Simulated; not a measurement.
# GeAsH (singlet): PBE, BLYP, r2SCAN, B97M-V, PBE0, B3LYP, wB97M-V, B2PLYP over vertical spin and charge gaps, def2-QZVPP

Aim: run GeAsH (singlet) with these functionals over vertical spin and charge gaps, and hold them against the top wave-function level at the same points.

Method: def2-QZVPP, all electrons in the functionals, frozen cores in the correlation of double hybrids and RPA; program: unnamed code, Gaussian basis.

Plan: PBE, BLYP, r2SCAN, B97M-V, PBE0, B3LYP, wB97M-V, B2PLYP, at charge 0, singlet; charge 0, triplet; charge 1, doublet (not every functional at every point).

9 further runs of the same task are left out: 3 that didn't finish, 6 set aside as unsound or not needed.

**1. The geometry**

The geometry is a PBE0/def2-TZVP stationary point (not a proven minimum). No spin-orbit coupling is included. The filled d shell of Ge, As may be among the frozen orbitals whatever the setting's name suggests.

3 atoms, charge 0, spin multiplicity 1.

Atoms are counted from 1 here; the program's logs count them from 0.

Bond lengths: Ge1–As2 2.225 Å, As2–H3 1.601 Å. Angles: Ge1–As2–H3 59.3°.

No dispersion term is added; B97M-V, wB97M-V hold VV10 nonlocal correlation. B3LYP takes the VWN-RPA correlation.

The geometry shown and the zero of energy belong to the point charge 0, singlet. The yardstick, RCCSD(T), and other wave-function levels (R restricted, U unrestricted, valence and pair active spaces) come from earlier runs.

**2. PBE, charge 0, singlet**

in.yaml

```yaml
crystal:
  periodic: [false, false, false]
  atoms:
    - {symbol: Ge, position_ang: [0.000000, -0.003926, 1.131568]}
    - {symbol: As, position_ang: [0.000000, -0.014557, -1.093316]}
    - {symbol: H, position_ang: [0.000000, 1.365001, -0.281876]}
basis:
  gaussian: {orbitals: "def2-QZVPP.json"}
magnetization: {spin_polarized: true, initial_magnetization: 0}
hamiltonian: {xc: {name: PBE}}
output: {orbitals: {seedname: orbitals}}
```

Command:

```console
$ dft run in.yaml --threads 1 --pin off --events-out ev --progress --plain --max-ram 2393MiB
```

Log:

```text
Functional definition: PBE
  name "PBE"
  cite "Perdew, Burke & Ernzerhof, Phys. Rev. Lett. 77, 3865 (1996) doi:10.1103/PhysRevLett.77.3865"
  parent pbe
  parameter kappa = 0.804
  parameter beta = 0.06672455060314922
  exchange = pbe_x(kappa = kappa, mu = beta*pi^2/3)
  correlation = pbe_c(beta = beta)
1054 factors; their error is unknown
mean field evaluation 1: about -117358.5930 eV, gradient 2.2e1 eV
mean field evaluation 2: about -117348.9415 eV, gradient 4.4e1 eV
mean field evaluation 4: about -117360.3372 eV, gradient 3.4e0 eV
mean field evaluation 8: about -117360.3858 eV, gradient 1.6e-1 eV
mean field evaluation 16: about -117360.3858 eV, gradient 1.5e-5 eV
mean field -117360.38580375 eV, -4312.9146285610 hartree, gradient 1.5e-5 eV, S^2 0.000000; 0 other end points of the search recorded, 0 dependent functions left out
reference -117360.38583440 eV, -4312.9146296874 hartree; 33, 33 occupied and 175, 175 virtual orbitals, 1054 factors
Total energy: -117360.38583440 eV, -4312.9146296874 hartree
```

Run time: 7 s. Hardware: 1 thread of Intel Xeon Platinum 8175M at 2.50GHz, shared host; peak memory 0.3 GiB.

From the report: ⟨S²⟩ of the determinant 0.000 (pure singlet: 0.00).

**3. PBE, charge 0, triplet**

in.yaml: that of step 2 with these lines changed.

```diff
@@ -8,3 +8,3 @@
   gaussian: {orbitals: "def2-QZVPP.json"}
-magnetization: {spin_polarized: true, initial_magnetization: 0}
+magnetization: {spin_polarized: true, initial_magnetization: 2}
 hamiltonian: {xc: {name: PBE}}
```

The command is unchanged.

Log, cut to the lines that bear on the results:

```text
Functional definition: PBE
  name "PBE"
  cite "Perdew, Burke & Ernzerhof, Phys. Rev. Lett. 77, 3865 (1996) doi:10.1103/PhysRevLett.77.3865"
  parent pbe
[...]
1054 factors; their error is unknown
[...]
mean field -117358.17759429 eV, -4312.8334783603 hartree, gradient 7.8e-6 eV, S^2 2.007822; 12 other end points of the search recorded, 0 dependent functions left out
reference -117358.17762694 eV, -4312.8334795601 hartree; 34, 32 occupied and 174, 176 virtual orbitals, 1054 factors
Total energy: -117358.17762694 eV, -4312.8334795601 hartree
```

Wall time 48 s (1 thread of Intel Xeon Platinum 8175M at 2.50GHz, shared host); peak memory 0.6 GiB.

From the report: ⟨S²⟩ of the determinant 2.008 (pure triplet: 2.00).

From charge 0, singlet: +50.9 kcal/mol.

**4. PBE, charge 1, doublet**

in.yaml: that of step 3 with these lines changed.

```diff
@@ -8,3 +8,4 @@
   gaussian: {orbitals: "def2-QZVPP.json"}
-magnetization: {spin_polarized: true, initial_magnetization: 2}
+total_charge: 1
+magnetization: {spin_polarized: true, initial_magnetization: 1}
 hamiltonian: {xc: {name: PBE}}
```

The command is unchanged.

Log:

```text
Functional definition: PBE
  name "PBE"
  cite "Perdew, Burke & Ernzerhof, Phys. Rev. Lett. 77, 3865 (1996) doi:10.1103/PhysRevLett.77.3865"
  parent pbe
  parameter kappa = 0.804
  parameter beta = 0.06672455060314922
  exchange = pbe_x(kappa = kappa, mu = beta*pi^2/3)
  correlation = pbe_c(beta = beta)
1054 factors; their error is unknown
mean field evaluation 1: about -117346.6432 eV, gradient 3.1e1 eV
mean field evaluation 2: about -117312.9195 eV, gradient 7.7e1 eV
mean field evaluation 4: about -117350.8689 eV, gradient 1.1e1 eV
mean field evaluation 8: about -117351.6418 eV, gradient 2.4e0 eV
mean field evaluation 16: about -117351.6709 eV, gradient 6.7e-4 eV
mean field evaluation 32: about -117351.5864 eV, gradient 1.3e-1 eV
mean field -117351.67094545 eV, -4312.5943634258 hartree, gradient 3.3e-6 eV, S^2 0.752705; 4 other end points of the search recorded, 0 dependent functions left out
reference -117351.67098199 eV, -4312.5943647687 hartree; 33, 32 occupied and 175, 176 virtual orbitals, 1054 factors
Total energy: -117351.67098199 eV, -4312.5943647687 hartree
```

Run time: 27 s. Hardware: 1 thread of Intel Xeon Platinum 8175M at 2.50GHz, shared host; peak memory 0.53 GiB.

From the report: ⟨S²⟩ of the determinant 0.753 (pure doublet: 0.75).

From charge 0, singlet: +201.0 kcal/mol.

**5. BLYP, charge 0, singlet**

in.yaml: that of step 4 with these lines changed.

```diff
@@ -8,5 +8,3 @@
   gaussian: {orbitals: "def2-QZVPP.json"}
-total_charge: 1
-magnetization: {spin_polarized: true, initial_magnetization: 1}
-hamiltonian: {xc: {name: PBE}}
-output: {orbitals: {seedname: orbitals}}
+magnetization: {spin_polarized: true, initial_magnetization: 0}
+hamiltonian: {xc: {name: BLYP}}
```

Launched as before.

Log:

```text
Functional definition: BLYP
  name "BLYP"
  cite "Becke, Phys. Rev. A 38, 3098 (1988) doi:10.1103/PhysRevA.38.3098"
  cite "Lee, Yang & Parr, Phys. Rev. B 37, 785 (1988) doi:10.1103/PhysRevB.37.785"
  parameter beta = 0.0042
  parameter a = 0.04918
  parameter b = 0.132
  parameter c = 0.2533
  parameter d = 0.349
  exchange = b88_x(beta = beta)
  correlation = lyp_c(a = a, b = b, c = c, d = d)
1054 factors; their error is unknown
mean field evaluation 1: about -117379.2247 eV, gradient 2.3e1 eV
mean field evaluation 2: about -117367.8480 eV, gradient 4.7e1 eV
mean field evaluation 4: about -117381.1200 eV, gradient 3.8e0 eV
mean field evaluation 8: about -117381.1817 eV, gradient 1.6e-1 eV
mean field evaluation 16: about -117381.1817 eV, gradient 2.0e-5 eV
mean field -117381.18173870 eV, -4313.6788650747 hartree, gradient 2.0e-5 eV, S^2 0.000000; 0 other end points of the search recorded, 0 dependent functions left out
reference -117381.18199063 eV, -4313.6788743328 hartree; 33, 33 occupied and 175, 175 virtual orbitals, 1054 factors
Total energy: -117381.18199063 eV, -4313.6788743328 hartree
```

It took 7 s on 1 thread of Intel Xeon Platinum 8175M at 2.50GHz, shared host; peak memory 0.29 GiB.

From the report: ⟨S²⟩ of the determinant 0.000 (pure singlet: 0.00).

**6. BLYP, charge 0, triplet**

in.yaml: that of step 5 with these lines changed.

```diff
@@ -8,3 +8,3 @@
   gaussian: {orbitals: "def2-QZVPP.json"}
-magnetization: {spin_polarized: true, initial_magnetization: 0}
+magnetization: {spin_polarized: true, initial_magnetization: 2}
 hamiltonian: {xc: {name: BLYP}}
```

Same command.

Log, cut to the lines that bear on the results:

```text
Functional definition: BLYP
  name "BLYP"
  cite "Becke, Phys. Rev. A 38, 3098 (1988) doi:10.1103/PhysRevA.38.3098"
  cite "Lee, Yang & Parr, Phys. Rev. B 37, 785 (1988) doi:10.1103/PhysRevB.37.785"
[...]
1054 factors; their error is unknown
[...]
mean field -117378.87630904 eV, -4313.5941420974 hartree, gradient 5.1e-6 eV, S^2 2.004611; 12 other end points of the search recorded, 0 dependent functions left out
reference -117378.87656020 eV, -4313.5941513272 hartree; 34, 32 occupied and 174, 176 virtual orbitals, 1054 factors
Total energy: -117378.87656020 eV, -4313.5941513272 hartree
```

It took 49 s on 1 thread of Intel Xeon Platinum 8175M at 2.50GHz, shared host; peak memory 0.6 GiB.

From the report: ⟨S²⟩ of the determinant 2.005 (pure triplet: 2.00).

From charge 0, singlet: +53.2 kcal/mol.

**7. BLYP, charge 1, doublet**

in.yaml: that of step 6 with these lines changed.

```diff
@@ -8,3 +8,4 @@
   gaussian: {orbitals: "def2-QZVPP.json"}
-magnetization: {spin_polarized: true, initial_magnetization: 2}
+total_charge: 1
+magnetization: {spin_polarized: true, initial_magnetization: 1}
 hamiltonian: {xc: {name: BLYP}}
```

Launched as before.

Log, cut to the lines that bear on the results:

```text
Functional definition: BLYP
  name "BLYP"
  cite "Becke, Phys. Rev. A 38, 3098 (1988) doi:10.1103/PhysRevA.38.3098"
  cite "Lee, Yang & Parr, Phys. Rev. B 37, 785 (1988) doi:10.1103/PhysRevB.37.785"
[...]
1054 factors; their error is unknown
[...]
mean field -117372.60206527 eV, -4313.3635678916 hartree, gradient 4.4e-6 eV, S^2 0.751776; 4 other end points of the search recorded, 0 dependent functions left out
reference -117372.60233139 eV, -4313.3635776711 hartree; 33, 32 occupied and 175, 176 virtual orbitals, 1054 factors
Total energy: -117372.60233139 eV, -4313.3635776711 hartree
```

It took 31 s on 1 thread of Intel Xeon Platinum 8175M at 2.50GHz, shared host; peak memory 0.57 GiB.

From the report: ⟨S²⟩ of the determinant 0.752 (pure doublet: 0.75).

From charge 0, singlet: +197.9 kcal/mol.

**8. r2SCAN, charge 0, singlet**

in.yaml: that of step 7 with these lines changed.

```diff
@@ -8,4 +8,3 @@
   gaussian: {orbitals: "def2-QZVPP.json"}
-total_charge: 1
-magnetization: {spin_polarized: true, initial_magnetization: 1}
-hamiltonian: {xc: {name: BLYP}}
+magnetization: {spin_polarized: true, initial_magnetization: 0}
+hamiltonian: {xc: {name: r2SCAN}}
```

Same command.

Log:

```text
Functional definition: r2SCAN
  name "r2SCAN"
  cite "Furness, Kaplan, Ning, Perdew & Sun, J. Phys. Chem. Lett. 11, 8208 (2020) doi:10.1021/acs.jpclett.0c02405"
  cite "Furness, Kaplan, Ning, Perdew & Sun, J. Phys. Chem. Lett. 11, 9248 (2020) doi:10.1021/acs.jpclett.0c03077"
  parent r2scan
  parameter k0 = 0.174
  parameter k1 = 0.065
  parameter a1 = 4.9479
  exchange = r2scan_x(k0 = k0, k1 = k1, a1 = a1)
  correlation = r2scan_c
1054 factors; their error is unknown
mean field evaluation 1: about -117375.8415 eV, gradient 1.8e1 eV
mean field evaluation 2: about -117369.2974 eV, gradient 3.6e1 eV
mean field evaluation 4: about -117377.1948 eV, gradient 2.5e0 eV
mean field evaluation 8: about -117377.2146 eV, gradient 1.5e-1 eV
mean field evaluation 16: about -117377.2146 eV, gradient 3.3e-5 eV
mean field -117377.21463607 eV, -4313.5330767418 hartree, gradient 3.3e-5 eV, S^2 0.000000; 2 other end points of the search recorded, 0 dependent functions left out
reference -117377.21464981 eV, -4313.5330772469 hartree; 33, 33 occupied and 175, 175 virtual orbitals, 1054 factors
Total energy: -117377.21464981 eV, -4313.5330772469 hartree
```

Run time: 15 s. Hardware: 1 thread of Intel Xeon Platinum 8175M at 2.50GHz, shared host; peak memory 0.34 GiB.

From the report: ⟨S²⟩ of the determinant 0.000 (pure singlet: 0.00).

**9. r2SCAN, charge 0, triplet**

in.yaml: that of step 8 with these lines changed.

```diff
@@ -8,3 +8,3 @@
   gaussian: {orbitals: "def2-QZVPP.json"}
-magnetization: {spin_polarized: true, initial_magnetization: 0}
+magnetization: {spin_polarized: true, initial_magnetization: 2}
 hamiltonian: {xc: {name: r2SCAN}}
```

Launched as before.

Log, cut to the lines that bear on the results:

```text
Functional definition: r2SCAN
  name "r2SCAN"
  cite "Furness, Kaplan, Ning, Perdew & Sun, J. Phys. Chem. Lett. 11, 8208 (2020) doi:10.1021/acs.jpclett.0c02405"
  cite "Furness, Kaplan, Ning, Perdew & Sun, J. Phys. Chem. Lett. 11, 9248 (2020) doi:10.1021/acs.jpclett.0c03077"
  parent r2scan
[...]
1054 factors; their error is unknown
[...]
mean field -117375.07863871 eV, -4313.4545802867 hartree, gradient 6.2e-6 eV, S^2 2.012719; 14 other end points of the search recorded, 0 dependent functions left out
reference -117375.07865308 eV, -4313.4545808149 hartree; 34, 32 occupied and 174, 176 virtual orbitals, 1054 factors
Total energy: -117375.07865308 eV, -4313.4545808149 hartree
```

Wall time 2 min (1 thread of Intel Xeon Platinum 8175M at 2.50GHz, shared host); peak memory 0.62 GiB.

From the report: ⟨S²⟩ of the determinant 2.013 (pure triplet: 2.00).

From charge 0, singlet: +49.3 kcal/mol.

**10. r2SCAN, charge 1, doublet**

in.yaml: that of step 9 with these lines changed.

```diff
@@ -8,3 +8,4 @@
   gaussian: {orbitals: "def2-QZVPP.json"}
-magnetization: {spin_polarized: true, initial_magnetization: 2}
+total_charge: 1
+magnetization: {spin_polarized: true, initial_magnetization: 1}
 hamiltonian: {xc: {name: r2SCAN}}
```

Launched as before.

Log, cut to the lines that bear on the results:

```text
Functional definition: r2SCAN
  name "r2SCAN"
  cite "Furness, Kaplan, Ning, Perdew & Sun, J. Phys. Chem. Lett. 11, 8208 (2020) doi:10.1021/acs.jpclett.0c02405"
  cite "Furness, Kaplan, Ning, Perdew & Sun, J. Phys. Chem. Lett. 11, 9248 (2020) doi:10.1021/acs.jpclett.0c03077"
  parent r2scan
[...]
1054 factors; their error is unknown
[...]
mean field -117368.47055481 eV, -4313.2117376827 hartree, gradient 2.8e-6 eV, S^2 0.755539; 4 other end points of the search recorded, 0 dependent functions left out
reference -117368.47057017 eV, -4313.2117382471 hartree; 33, 32 occupied and 175, 176 virtual orbitals, 1054 factors
Total energy: -117368.47057017 eV, -4313.2117382471 hartree
```

It took 70 s on 1 thread of Intel Xeon Platinum 8175M at 2.50GHz, shared host; peak memory 0.6 GiB.

From the report: ⟨S²⟩ of the determinant 0.756 (pure doublet: 0.75).

From charge 0, singlet: +201.6 kcal/mol.

**11. B97M-V, charge 0, singlet**

in.yaml: that of step 10 with these lines changed.

```diff
@@ -8,4 +8,3 @@
   gaussian: {orbitals: "def2-QZVPP.json"}
-total_charge: 1
-magnetization: {spin_polarized: true, initial_magnetization: 1}
-hamiltonian: {xc: {name: r2SCAN}}
+magnetization: {spin_polarized: true, initial_magnetization: 0}
+hamiltonian: {xc: {name: B97M-V}}
```

The command is unchanged.

Log, cut to the lines that bear on the results:

```text
Functional definition: B97M-V
  name "B97M-V"
  cite "Mardirossian & Head-Gordon, J. Chem. Phys. 142, 074111 (2015) doi:10.1063/1.4907719"
  cite "Becke, J. Chem. Phys. 107, 8554 (1997) doi:10.1063/1.475007"
  cite "Vydrov & Van Voorhis, J. Chem. Phys. 133, 244103 (2010) doi:10.1063/1.3521275"
  # Of w^i u^j: cxij and so on, Table III.
[...]
  gx(w, u) = cx00 + cx01*u + cx02*u^2 + (cx10 + cx11*u)*w
  gss(w, u) = css00 + css02*u^2 + css10*w + (css32*w^3 + css42*w^4)*u^2
  gos(w, u) = cos00 + cos01*u + cos03*u^3 + cos10*w + cos32*w^3*u^2
[...]
      + integral(e_c_pw_mod_opposite_spin*gos(b97_w_opposite, b97_u_opposite)) + vv10(b, c)
1054 factors; their error is unknown
[...]
mean field -117355.68047682 eV, -4312.7417109857 hartree, gradient 3.7e-5 eV, S^2 0.000000; 1 other end points of the search recorded, 0 dependent functions left out
reference -117355.68052135 eV, -4312.7417126224 hartree; 33, 33 occupied and 175, 175 virtual orbitals, 1054 factors
Total energy: -117355.68052135 eV, -4312.7417126224 hartree
```

Wall time 22 s (1 thread of Intel Xeon Platinum 8175M at 2.50GHz, shared host); peak memory 0.4 GiB.

From the report: ⟨S²⟩ of the determinant 0.000 (pure singlet: 0.00).

**12. B97M-V, charge 1, doublet**

in.yaml: that of step 11 with these lines changed.

```diff
@@ -8,3 +8,4 @@
   gaussian: {orbitals: "def2-QZVPP.json"}
-magnetization: {spin_polarized: true, initial_magnetization: 0}
+total_charge: 1
+magnetization: {spin_polarized: true, initial_magnetization: 1}
 hamiltonian: {xc: {name: B97M-V}}
```

Launched as before.

Log, cut to the lines that bear on the results:

```text
Functional definition: B97M-V
  name "B97M-V"
  cite "Mardirossian & Head-Gordon, J. Chem. Phys. 142, 074111 (2015) doi:10.1063/1.4907719"
  cite "Becke, J. Chem. Phys. 107, 8554 (1997) doi:10.1063/1.475007"
  cite "Vydrov & Van Voorhis, J. Chem. Phys. 133, 244103 (2010) doi:10.1063/1.3521275"
  # Of w^i u^j: cxij and so on, Table III.
[...]
  gx(w, u) = cx00 + cx01*u + cx02*u^2 + (cx10 + cx11*u)*w
  gss(w, u) = css00 + css02*u^2 + css10*w + (css32*w^3 + css42*w^4)*u^2
  gos(w, u) = cos00 + cos01*u + cos03*u^3 + cos10*w + cos32*w^3*u^2
[...]
      + integral(e_c_pw_mod_opposite_spin*gos(b97_w_opposite, b97_u_opposite)) + vv10(b, c)
1054 factors; their error is unknown
[...]
mean field -117347.07431102 eV, -4312.4254402261 hartree, gradient 5.6e-6 eV, S^2 0.754027; 4 other end points of the search recorded, 0 dependent functions left out
reference -117347.07436401 eV, -4312.4254421736 hartree; 33, 32 occupied and 175, 176 virtual orbitals, 1054 factors
Total energy: -117347.07436401 eV, -4312.4254421736 hartree
```

Run time: 97 s. Hardware: 1 thread of Intel Xeon Platinum 8175M at 2.50GHz, shared host; peak memory 0.65 GiB.

From the report: ⟨S²⟩ of the determinant 0.754 (pure doublet: 0.75).

From charge 0, singlet: +198.5 kcal/mol.

**13. PBE0, charge 0, singlet**

in.yaml: that of step 12 with these lines changed.

```diff
@@ -8,4 +8,4 @@
   gaussian: {orbitals: "def2-QZVPP.json"}
-total_charge: 1
-magnetization: {spin_polarized: true, initial_magnetization: 1}
-hamiltonian: {xc: {name: B97M-V}}
+magnetization: {spin_polarized: true, initial_magnetization: 0}
+hamiltonian: {xc: {name: PBE0}}
+output: {orbitals: {seedname: orbitals}}
```

The command is unchanged.

Log:

```text
Functional definition: PBE0
  name "PBE0"
  cite "Adamo & Barone, J. Chem. Phys. 110, 6158 (1999) doi:10.1063/1.478522"
  cite "Perdew, Burke & Ernzerhof, Phys. Rev. Lett. 77, 3865 (1996) doi:10.1103/PhysRevLett.77.3865"
  parent pbe
  parameter a = 0.25
  parameter kappa = 0.804
  parameter beta = 0.06672455060314922
  exchange = (1 - a)*pbe_x(kappa = kappa, mu = beta*pi^2/3) + a*exact_x
  correlation = pbe_c(beta = beta)
1170 factors; their error is unknown
mean field evaluation 1: about -117361.8794 eV, gradient 1.5e1 eV
mean field evaluation 2: about -117359.5441 eV, gradient 2.5e1 eV
mean field evaluation 4: about -117362.9475 eV, gradient 1.2e0 eV
mean field evaluation 8: about -117362.9561 eV, gradient 1.2e-2 eV
mean field evaluation 16: about -117363.2383 eV, gradient 5.6e-5 eV
mean field -117363.23831638 eV, -4313.0194564666 hartree, gradient 5.6e-5 eV, S^2 0.000000; 1 other end points of the search recorded, 0 dependent functions left out
reference -117363.23833945 eV, -4313.0194573147 hartree; 33, 33 occupied and 175, 175 virtual orbitals, 1170 factors
Total energy: -117363.23833945 eV, -4313.0194573147 hartree
```

Wall time 17 s (1 thread of Intel Xeon Platinum 8175M at 2.50GHz, shared host); peak memory 0.62 GiB.

From the report: ⟨S²⟩ of the determinant 0.000 (pure singlet: 0.00).

**14. PBE0, charge 0, triplet**

in.yaml: that of step 13 with these lines changed.

```diff
@@ -8,3 +8,3 @@
   gaussian: {orbitals: "def2-QZVPP.json"}
-magnetization: {spin_polarized: true, initial_magnetization: 0}
+magnetization: {spin_polarized: true, initial_magnetization: 2}
 hamiltonian: {xc: {name: PBE0}}
```

Same command.

Log, cut to the lines that bear on the results:

```text
Functional definition: PBE0
  name "PBE0"
  cite "Adamo & Barone, J. Chem. Phys. 110, 6158 (1999) doi:10.1063/1.478522"
  cite "Perdew, Burke & Ernzerhof, Phys. Rev. Lett. 77, 3865 (1996) doi:10.1103/PhysRevLett.77.3865"
  parent pbe
[...]
1170 factors; their error is unknown
[...]
mean field -117361.04135358 eV, -4312.9387195730 hartree, gradient 3.3e-6 eV, S^2 2.013599; 4 other end points of the search recorded, 0 dependent functions left out
reference -117361.04137822 eV, -4312.9387204787 hartree; 34, 32 occupied and 174, 176 virtual orbitals, 1170 factors
Total energy: -117361.04137822 eV, -4312.9387204787 hartree
```

Wall time 48 s (1 thread of Intel Xeon Platinum 8175M at 2.50GHz, shared host); peak memory 0.95 GiB.

From the report: ⟨S²⟩ of the determinant 2.014 (pure triplet: 2.00).

From charge 0, singlet: +50.7 kcal/mol.

**15. PBE0, charge 1, doublet**

in.yaml: that of step 14 with these lines changed.

```diff
@@ -8,3 +8,4 @@
   gaussian: {orbitals: "def2-QZVPP.json"}
-magnetization: {spin_polarized: true, initial_magnetization: 2}
+total_charge: 1
+magnetization: {spin_polarized: true, initial_magnetization: 1}
 hamiltonian: {xc: {name: PBE0}}
```

The command is unchanged.

Log, cut to the lines that bear on the results:

```text
Functional definition: PBE0
  name "PBE0"
  cite "Adamo & Barone, J. Chem. Phys. 110, 6158 (1999) doi:10.1063/1.478522"
  cite "Perdew, Burke & Ernzerhof, Phys. Rev. Lett. 77, 3865 (1996) doi:10.1103/PhysRevLett.77.3865"
  parent pbe
[...]
1170 factors; their error is unknown
[...]
mean field -117354.58124235 eV, -4312.7013148641 hartree, gradient 5.4e-6 eV, S^2 0.753715; 2 other end points of the search recorded, 0 dependent functions left out
reference -117354.58126990 eV, -4312.7013158766 hartree; 33, 32 occupied and 175, 176 virtual orbitals, 1170 factors
Total energy: -117354.58126990 eV, -4312.7013158766 hartree
```

Run time: 64 s. Hardware: 1 thread of Intel Xeon Platinum 8175M at 2.50GHz, shared host; peak memory 0.89 GiB.

From the report: ⟨S²⟩ of the determinant 0.754 (pure doublet: 0.75).

From charge 0, singlet: +199.6 kcal/mol.

[end of part 1 of 2]
